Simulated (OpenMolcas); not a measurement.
**Tc²⁺ among point charges: CASSCF levels and susceptibility**

How does a field of 6 point charges split the states of Tc²⁺, and what χT follows?

The numbers are computed with OpenMolcas 26.06 (state-averaged CASSCF, spin-orbit coupling by RASSI with atomic mean-field integrals), except any that are marked as measured or tabulated.

1 further run of the same task is left out (it didn't finish).

### 1 What is computed

- Species: Tc²⁺ (technetium, Z = 43, 41 electrons)
- Basis: ANO-RCC-VDZP [6s5p3d1f], 43 functions
- Scalar Hamiltonian: DKH2, point nucleus
- Inactive shells: 1s 2s 2p 3s 3p 3d 4s 4p
- Active space: 5 electrons in 5 orbitals (4d)
- Some configurations of this space: 4d⁵
- Orbitals: optimised for each spin and parity, averaged over all roots

Outer shells as boxes (Hund's rule):

4d5
```
4d [↑ ][↑ ][↑ ][↑ ][↑ ]
```

The ion sits among 6 point charges of -1.7 e arranged as a tetragonal octahedron (D4h), 1.91 Å from the ion, with the axial distance 1.757 Å. The active orbitals were held to one l.

The work runs as a chain of OpenMolcas steps in one folder; each step below is one input file. Labels, J, g values, rates, χT and fits are worked out afterwards by a script from the matrices that RASSI stores. The input lists half of the charges; inversion (Group=XYZ) makes the rest.

### 2 Basis and integrals

a.inp

```
&GATEWAY
Coord
1

Tc 0.0 0.0 0.0
Basis=ANO-RCC-VDZP
Group=XYZ
NoMove
AngMom=0.0 0.0 0.0
AMFI
XField
3 Angstrom 0
1.910000 0.000000 0.000000 -1.700000
0.000000 1.910000 0.000000 -1.700000
0.000000 0.000000 1.757200 -1.700000
&SEWARD
```

The run is started by

```bash
$ OMP_NUM_THREADS=1 MOLCAS_MEM=1689 MOLCAS_PROJECT=a pymolcas a.inp > a.log
```

What it wrote:

```text
Basis set label: TC.ANO-RCC...6S5P3D1F.

      Electronic valence basis set:
      ------------------
      Associated Effective Charge  43.000000 au
      Associated Actual Charge     43.000000 au
      Nuclear Model: Point charge

      Shell  nPrim  nBasis  Cartesian Spherical Contaminant
         s      21       6        X
         p      18       5        X
         d      13       3                 X
         f       6       1                 X
                  Relativistic Douglas-Kroll-Hess integrals:
                    - DKH order of Hamiltonian: 2
                    - DKH order of Properties : 0
                  Atomic mean-field integrals
```

### 3 Reference wave functions, sextets of even parity, 1 root

a.inp

```
&RASSCF
FileOrb=start.orb
Symmetry=1
Spin=6
nActEl=5 0 0
Inactive=9 9
Ras2=5 0
CIRoot=1 1 1
SDav=1
CIMx=300
Iter=120 100
PrWF=0.3
OrbListing=Nothing
MaxOrb=0
SupSym
1
15 4 5 6 7 8 10 11 12 13 14 17 18 19 20 21
0
>>> COPY $Project.JobIph JOB001
```

start.orb holds the contracted functions of the basis, ordered by shell, or the orbitals of the step before.

What it wrote:

```text
Wave function specifications:
      -----------------------------

      Number of closed shell electrons          36
      Number of electrons in active shells       5
      Max number of holes in RAS1 space          0
      Max nr of electrons in RAS3 space          0
      Number of inactive orbitals               18
      Number of active orbitals                  5
      Number of secondary orbitals              20
      Spin quantum number                      2.5
      State symmetry                             1
Orbital specifications:
      -----------------------

      Symmetry species                           1   2
                                                ag  au
      Frozen orbitals                            0   0
      Inactive orbitals                          9   9
      Active orbitals                            5   0
      RAS1 orbitals                              0   0
      RAS2 orbitals                              5   0
      RAS3 orbitals                              0   0
      Secondary orbitals                         7  13
      Deleted orbitals                           0   0
      Number of basis functions                 21  22
      Number of CSFs                             1
      Number of root(s) required                 1
      Iter CI   SX   CI       RASSCF       Energy    max ROT     max BLB   max BLB  Level Ln srch  Step   QN
          iter iter root      energy       change     param      element    value   shift minimum  type update
 Nr of preliminary CI iterations:   1
      Total energies have been shifted. Add                -4000.00 au
        1   1    7    1  -287.60318222    0.00E+00   1.47E-01*  12  19 1  1.18E-01*  0.01   0.00    SX    NO
        2   1    7    1  -287.63669922   -3.35E-02*  5.32E-02    8  14 2  4.08E-02*  0.03   0.00    SX    NO
        3   1    6    1  -287.64003146   -3.33E-03*  2.43E-02    9  15 2 -3.12E-02*  0.00   0.00    SX    NO
        4   1    6    1  -287.64080471   -7.73E-04*  1.80E-02    8  14 2  1.95E-02*  0.01   0.00    SX    NO
        5   1    6    1  -287.64114126   -3.37E-04*  7.18E-03    9  15 2 -1.41E-02*  0.00   0.59    LS   YES
        6   1    5    1  -287.64146551   -3.24E-04*  6.31E-04    9  15 2 -7.73E-04*  0.00   1.03    QN   YES
        7   1    4    1  -287.64146679   -1.28E-06*  1.20E-04    9  19 2 -9.89E-05   0.00   1.18    QN   YES
        8   1    3    1  -287.64146684   -4.86E-08*  5.95E-06    9  19 2 -7.07E-06   0.00   1.03    QN   YES
        9   1    3    1  -287.64146684   -1.30E-10   7.09E-07    7  22 2 -5.96E-07   0.00   1.10    QN   YES
      Convergence after  9 iterations
       10   1    3    1  -287.64146684   -2.73E-12   7.09E-07    7  10 2  4.43E-08   0.00   1.10    QN   YES
      Natural orbitals and occupation numbers for root  1
      sym 1:   1.000000   1.000000   1.000000   1.000000   1.000000
::    RASSCF root number  1 Total energy:  -4287.64146684
```

### 4 CASSCF: quartets of even parity, 24 roots

a.inp

```
&RASSCF
FileOrb=start.orb
Symmetry=1
Spin=4
nActEl=5 0 0
Inactive=9 9
Ras2=5 0
CIRoot=24 24 1
SDav=24
CIMx=300
Iter=120 100
PrWF=0.3
OrbListing=Nothing
MaxOrb=0
SupSym
1
15 4 5 6 7 8 10 11 12 13 14 17 18 19 20 21
0
>>> COPY $Project.JobIph JOB002
```

What it wrote:

```text
Wave function specifications:
      -----------------------------

      Number of closed shell electrons          36
      Number of electrons in active shells       5
      Max number of holes in RAS1 space          0
      Max nr of electrons in RAS3 space          0
      Number of inactive orbitals               18
      Number of active orbitals                  5
      Number of secondary orbitals              20
      Spin quantum number                      1.5
      State symmetry                             1
Orbital specifications:
      -----------------------

      Symmetry species                           1   2
                                                ag  au
      Frozen orbitals                            0   0
      Inactive orbitals                          9   9
      Active orbitals                            5   0
      RAS1 orbitals                              0   0
      RAS2 orbitals                              5   0
      RAS3 orbitals                              0   0
      Secondary orbitals                         7  13
      Deleted orbitals                           0   0
      Number of basis functions                 21  22
      Number of CSFs                            24
      Number of root(s) required                24
      Iter CI   SX   CI       RASSCF       Energy    max ROT     max BLB   max BLB  Level Ln srch  Step   QN
          iter iter root      energy       change     param      element    value   shift minimum  type update
 Nr of preliminary CI iterations:   1
      Total energies have been shifted. Add                -4000.00 au
        1   1    4    0  -287.50791473    0.00E+00  -2.05E-02   14  21 1 -1.48E-02*  0.00   0.00    SX    NO
        2   1    6    0  -287.50854507   -6.30E-04*  1.21E-02    8  14 2 -1.62E-02*  0.00   0.00    SX    NO
        3   1    6    0  -287.50870230   -1.57E-04*  9.27E-03    8  14 2  9.41E-03*  0.00   0.00    SX    NO
        4   1    6    0  -287.50877765   -7.53E-05*  6.71E-03    8  14 2 -7.26E-03*  0.00   0.00    SX    NO
        5   1    6    0  -287.50881937   -4.17E-05*  2.80E-03    8  14 2  5.25E-03*  0.00   0.58    LS   YES
        6   1    4    0  -287.50886627   -4.69E-05*  3.84E-05    9  15 2  4.30E-05   0.00   1.01    QN   YES
        7   1    3    0  -287.50886628   -6.78E-09   1.96E-06    9  15 1  3.90E-06   0.00   1.02    QN   YES
      Convergence after  7 iterations
        8   1    3    0  -287.50886628   -2.55E-11   1.96E-06    7  10 2  7.21E-07   0.00   1.02    QN   YES
      Natural orbitals and occupation numbers for root  1
      sym 1:   1.003358   0.996092   0.019010   1.980635   1.000906
      Natural orbitals and occupation numbers for root  2
      sym 1:   0.996092   1.980635   0.019010   1.000906   1.003358
      Natural orbitals and occupation numbers for root  3
      sym 1:   1.958595   1.000000   0.041405   1.000000   1.000000
::    RASSCF root number  1 Total energy:  -4287.61703719
::    RASSCF root number  2 Total energy:  -4287.61703719
::    RASSCF root number  3 Total energy:  -4287.61029541
::    RASSCF root number  4 Total energy:  -4287.60254736
::    RASSCF root number  5 Total energy:  -4287.56892281
::    RASSCF root number  6 Total energy:  -4287.56892281
::    RASSCF root number  7 Total energy:  -4287.54395076
::    RASSCF root number  8 Total energy:  -4287.53944465
::    RASSCF root number  9 Total energy:  -4287.53793650
::    RASSCF root number 10 Total energy:  -4287.53534537
::    RASSCF root number 11 Total energy:  -4287.53534537
::    RASSCF root number 12 Total energy:  -4287.53235647
::    RASSCF root number 13 Total energy:  -4287.52223849
::    RASSCF root number 14 Total energy:  -4287.51038410
::    RASSCF root number 15 Total energy:  -4287.49158167
::    RASSCF root number 16 Total energy:  -4287.48671793
::    RASSCF root number 17 Total energy:  -4287.48671793
::    RASSCF root number 18 Total energy:  -4287.43760955
::    RASSCF root number 19 Total energy:  -4287.43341126
::    RASSCF root number 20 Total energy:  -4287.43221141
::    RASSCF root number 21 Total energy:  -4287.43221141
::    RASSCF root number 22 Total energy:  -4287.40040836
::    RASSCF root number 23 Total energy:  -4287.40040836
::    RASSCF root number 24 Total energy:  -4287.36974826
```

### 5 Reference wave functions, doublets of even parity, 75 roots

a.inp

```
&RASSCF
FileOrb=start.orb
Symmetry=1
Spin=2
nActEl=5 0 0
Inactive=9 9
Ras2=5 0
CIRoot=75 75 1
SDav=75
CIMx=300
Iter=120 100
PrWF=0.3
OrbListing=Nothing
MaxOrb=0
SupSym
1
15 4 5 6 7 8 10 11 12 13 14 17 18 19 20 21
0
>>> COPY $Project.JobIph JOB003
```

The run is started by

```bash
$ OMP_NUM_THREADS=1 MOLCAS_MEM=1689 MOLCAS_PROJECT=a pymolcas a.inp > a.log
```

What it wrote:

```text
Wave function specifications:
      -----------------------------

      Number of closed shell electrons          36
      Number of electrons in active shells       5
      Max number of holes in RAS1 space          0
      Max nr of electrons in RAS3 space          0
      Number of inactive orbitals               18
      Number of active orbitals                  5
      Number of secondary orbitals              20
      Spin quantum number                      0.5
      State symmetry                             1
Orbital specifications:
      -----------------------

      Symmetry species                           1   2
                                                ag  au
      Frozen orbitals                            0   0
      Inactive orbitals                          9   9
      Active orbitals                            5   0
      RAS1 orbitals                              0   0
      RAS2 orbitals                              5   0
      RAS3 orbitals                              0   0
      Secondary orbitals                         7  13
      Deleted orbitals                           0   0
      Number of basis functions                 21  22
      Number of CSFs                            75
      Number of root(s) required                75
      Iter CI   SX   CI       RASSCF       Energy    max ROT     max BLB   max BLB  Level Ln srch  Step   QN
          iter iter root      energy       change     param      element    value   shift minimum  type update
 Nr of preliminary CI iterations:   1
      Total energies have been shifted. Add                -4000.00 au
        1   1    4    0  -287.42987373    0.00E+00  -1.07E-02   12  19 1 -8.51E-03*  0.00   0.00    SX    NO
        2   1    6    0  -287.43009493   -2.21E-04*  5.62E-03    8  14 2 -9.62E-03*  0.00   0.00    SX    NO
        3   1    6    0  -287.43014889   -5.40E-05*  4.35E-03    7  13 2  5.75E-03*  0.00   0.00    SX    NO
        4   1    6    0  -287.43017630   -2.74E-05*  3.22E-03    7  13 2 -4.53E-03*  0.00   0.00    SX    NO
        5   1    6    0  -287.43019195   -1.56E-05*  1.37E-03    7  13 2  3.35E-03*  0.00   0.57    LS   YES
        6   1    4    0  -287.43021152   -1.96E-05*  2.01E-05   12  19 1 -2.11E-05   0.00   1.01    QN   YES
        7   1    3    0  -287.43021152   -1.60E-09   2.40E-06    9  15 1  2.63E-06   0.00   1.06    QN   YES
      Convergence after  7 iterations
        8   1    3    0  -287.43021152   -2.27E-11   2.40E-06    7  13 2 -4.15E-07   0.00   1.06    QN   YES
      Natural orbitals and occupation numbers for root  1
      sym 1:   1.030991   1.951873   0.015263   1.947977   0.053896
      Natural orbitals and occupation numbers for root  2
      sym 1:   1.947977   1.951873   0.015263   1.030991   0.053896
      Natural orbitals and occupation numbers for root  3
      sym 1:   1.905614   1.905614   0.011859   1.071573   0.105339
::    RASSCF root number  1 Total energy:  -4287.62406585
::    RASSCF root number  2 Total energy:  -4287.62406585
::    RASSCF root number  3 Total energy:  -4287.61213295
::    RASSCF root number  4 Total energy:  -4287.56675977
::    RASSCF root number  5 Total energy:  -4287.56675977
::    RASSCF root number  6 Total energy:  -4287.56575791
::    RASSCF root number  7 Total energy:  -4287.55907782
::    RASSCF root number  8 Total energy:  -4287.55870470
::    RASSCF root number  9 Total energy:  -4287.55870470
::    RASSCF root number 10 Total energy:  -4287.55803118
::    RASSCF root number 11 Total energy:  -4287.55085803
::    RASSCF root number 12 Total energy:  -4287.54396641
::    RASSCF root number 13 Total energy:  -4287.54277790
::    RASSCF root number 14 Total energy:  -4287.52902572
::    RASSCF root number 15 Total energy:  -4287.51239926
::    RASSCF root number 16 Total energy:  -4287.51239926
::    RASSCF root number 17 Total energy:  -4287.51092789
::    RASSCF root number 18 Total energy:  -4287.50670867
::    RASSCF root number 19 Total energy:  -4287.49745747
::    RASSCF root number 20 Total energy:  -4287.49745747
::    RASSCF root number 21 Total energy:  -4287.49631841
::    RASSCF root number 22 Total energy:  -4287.48810463
::    RASSCF root number 23 Total energy:  -4287.48810463
::    RASSCF root number 24 Total energy:  -4287.48635649
::    RASSCF root number 25 Total energy:  -4287.48615004
::    RASSCF root number 26 Total energy:  -4287.48040233
::    RASSCF root number 27 Total energy:  -4287.47788079
::    RASSCF root number 28 Total energy:  -4287.47314207
::    RASSCF root number 29 Total energy:  -4287.47314207
::    RASSCF root number 30 Total energy:  -4287.46842564
```

(Part 1 of 2 ends here.)

Cost: the OpenMolcas run behind this needed 19 s on one thread of Arm Neoverse V2. The host was shared with other jobs, which can slow a run.
